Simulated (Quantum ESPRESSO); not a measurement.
Runs of Quantum ESPRESSO 7.5 on Si. The structure is cubic, space group Fd-3m (No. 227). The conventional cell has a = 5.444 Å, b = 5.444 Å, c = 5.444 Å, α = 90.00°, β = 90.00°, γ = 90.00°. Around Si (site symmetry -43m) lie 4 Si at 2.36 Å. 

```csv
level,potentials or basis,spin,k mesh,cutoff (eV),form of the LDA,mesh quality,gap on the mesh (eV)
LDA,PseudoDojo 0.4.1 SR LDA standard,off,6 × 6 × 6,435,PW92,not flagged,0.63
PBE,PseudoDojo 0.4.1 SR PBE standard,off,6 × 6 × 6,490,-,not flagged,0.72
PBE,PseudoDojo 0.4 FR PBE standard,"non-collinear, zero start, SOC",6 × 6 × 6,490,-,not flagged,0.71
PBEsol,PseudoDojo 0.4.1 SR PBEsol standard,off,6 × 6 × 6,490,-,not flagged,(a)
PBE,PseudoDojo 0.4.1 SR PBE standard,off,4 × 4 × 4,490,-,coarse,0.72
```

Alike in all rows: task single point; cell as given; smearing fixed.

Fill in the values left out.

(a) 0.61.

Caveats: some runs use coarse meshes.

A k mesh can miss the band edges.

Time and hardware: 5 timed runs behind this (inputs of 2 atoms) took 12 s to 2.2 min of wall time each (median 19 s), on one thread of various Arm Neoverse and Intel Xeon processors. The hosts were shared with other jobs, which can slow a run.
